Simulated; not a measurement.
Program: an electronic-structure code.

Input:

```yaml
crystal:
  lattice:
    - [11.159909, 0.0, 0.0]
    - [0.001088, 5.57995, 0.0]
    - [0.0, 0.0, 20.395705]
  atoms:
    - { symbol: Cs, position: [0.49765412, 0.98190106, 0.15402748] }
    - { symbol: Tl, position: [0.2489999, 0.4867571, 0.0499787] }
    - { symbol: Cl, position: [0.4995753, 0.4850324, 0.0490299] }
    - { symbol: Cl, position: [0.251276, 0.9864789, 0.0512241] }
    - { symbol: Cl, position: [0.24044585, 0.4997254, 0.18513269] }
    - { symbol: Cs, position: [1.0028971, 0.98456036, 0.15435695] }
    - { symbol: Tl, position: [0.7489999, 0.4867571, 0.0499787] }
    - { symbol: Cl, position: [0.9995753, 0.4850324, 0.0490299] }
    - { symbol: Cl, position: [0.751276, 0.9864789, 0.0512241] }
    - { symbol: Cl, position: [0.75598185, 0.48814381, 0.18508998] }
    - { symbol: Cs, position: [1.04820567, 1.0033345, 0.42805033] }
    - { symbol: Tl, position: [0.7521801, 0.4965483, 0.32715625] }
    - { symbol: Cl, position: [1.01332522, 0.50369259, 0.32879232] }
    - { symbol: Cl, position: [0.76135158, 0.99745281, 0.38996962] }
    - { symbol: Cl, position: [0.66430959, 0.57445669, 0.49215711] }
    - { symbol: Cs, position: [0.46870673, 1.00895698, 0.41760327] }
    - { symbol: Tl, position: [0.25110528, 0.50359616, 0.31475372] }
    - { symbol: Cl, position: [0.48975335, 0.5072118, 0.31545884] }
    - { symbol: Cl, position: [0.24876418, 1.00342533, 0.30668363] }
    - { symbol: Cl, position: [0.26328869, 0.50253555, 0.44952073] }
    - { symbol: C, position: [0.59313437, 0.37864402, 0.54057145] }
    - { symbol: H, position: [0.4961917, 0.39724432, 0.54502126] }
    - { symbol: H, position: [0.64728361, 0.25983709, 0.57079927] }
basis:
  ecutwfc: 420.0
kpoints:
  mp_grid: { grid: [2, 3, 1] }
hamiltonian:
  xc: pbesol
scf:
  occupations: { method: gaussian, width: 0.05 }
  lower_state_search: "off"
  max_iter: 63
neb:
  images: 3
  f_tol: 0.05
  max_iterations: 8
  order_check: false
  constraints: [{ sites: [1, 2, 3, 6, 7, 8] }]
  final_atoms:
    - { symbol: Cs, position: [0.497896, 0.98546394, 0.15404223] }
    - { symbol: Tl, position: [0.24899988, 0.48675706, 0.04997872] }
    - { symbol: Cl, position: [0.49957529, 0.48503239, 0.04902993] }
    - { symbol: Cl, position: [0.25127597, 0.98647896, 0.05122408] }
    - { symbol: Cl, position: [0.24322044, 0.48614306, 0.18548413] }
    - { symbol: Cs, position: [1.0034864, 0.9852223, 0.15427101] }
    - { symbol: Tl, position: [0.74899986, 0.48675706, 0.04997872] }
    - { symbol: Cl, position: [0.99957527, 0.48503239, 0.04902993] }
    - { symbol: Cl, position: [0.75127595, 0.98647896, 0.05122408] }
    - { symbol: Cl, position: [0.75250147, 0.48813177, 0.18507877] }
    - { symbol: Cs, position: [1.04515638, 0.98670314, 0.42702771] }
    - { symbol: Tl, position: [0.7504604, 0.48898676, 0.3272638] }
    - { symbol: Cl, position: [1.01180044, 0.48679471, 0.32672899] }
    - { symbol: Cl, position: [0.75772343, 0.98948544, 0.39042086] }
    - { symbol: Cl, position: [0.67310811, 0.41381566, 0.49308927] }
    - { symbol: Cs, position: [0.46583054, 0.98230348, 0.42075615] }
    - { symbol: Tl, position: [0.24995121, 0.48535119, 0.31510416] }
    - { symbol: Cl, position: [0.48841194, 0.48400167, 0.3186401] }
    - { symbol: Cl, position: [0.24872829, 0.98545387, 0.30746848] }
    - { symbol: Cl, position: [0.25696706, 0.48620581, 0.44967746] }
    - { symbol: C, position: [0.61767638, 0.62740104, 0.5421759] }
    - { symbol: H, position: [0.68045042, 0.7528531, 0.56439533] }
    - { symbol: H, position: [0.52330081, 0.61521296, 0.55563496] }
  optimiser: quickmin
```

Command:

```bash
$ dft run input.yaml --threads 4 --pin off --max-ram 10240MiB --backend cpu --events-out ev --progress --plain --runs-dir out
```

Question: Does this input run?

Answer: The program refused the input.

```
Error: YAML parse error: error: line 70 column 14: unknown variant `quickmin`, expected one of quadratic_models, fire, lbfgs
  --> <input>:70:14
   |
68 |     - { symbol: H, position: [0.68045042, 0.7528531, 0.56439533] }
69 |     - { symbol: H, position: [0.52330081, 0.61521296, 0.55563496] }
70 |   optimiser: quickmin
   |              ^ unknown variant `quickmin`, expected one of quadratic_models, fire, lbfgs
71 | checkpoint: { write: ck, compress: false, write_wavefunctions: false, write_ev…
```

The PBEsol path search behind this (23 atoms in its input) lasted 0.03 s of wall time on 4 threads of Intel Xeon 6975P-C (Granite Rapids). The host was shared with other jobs. The program was a development build.
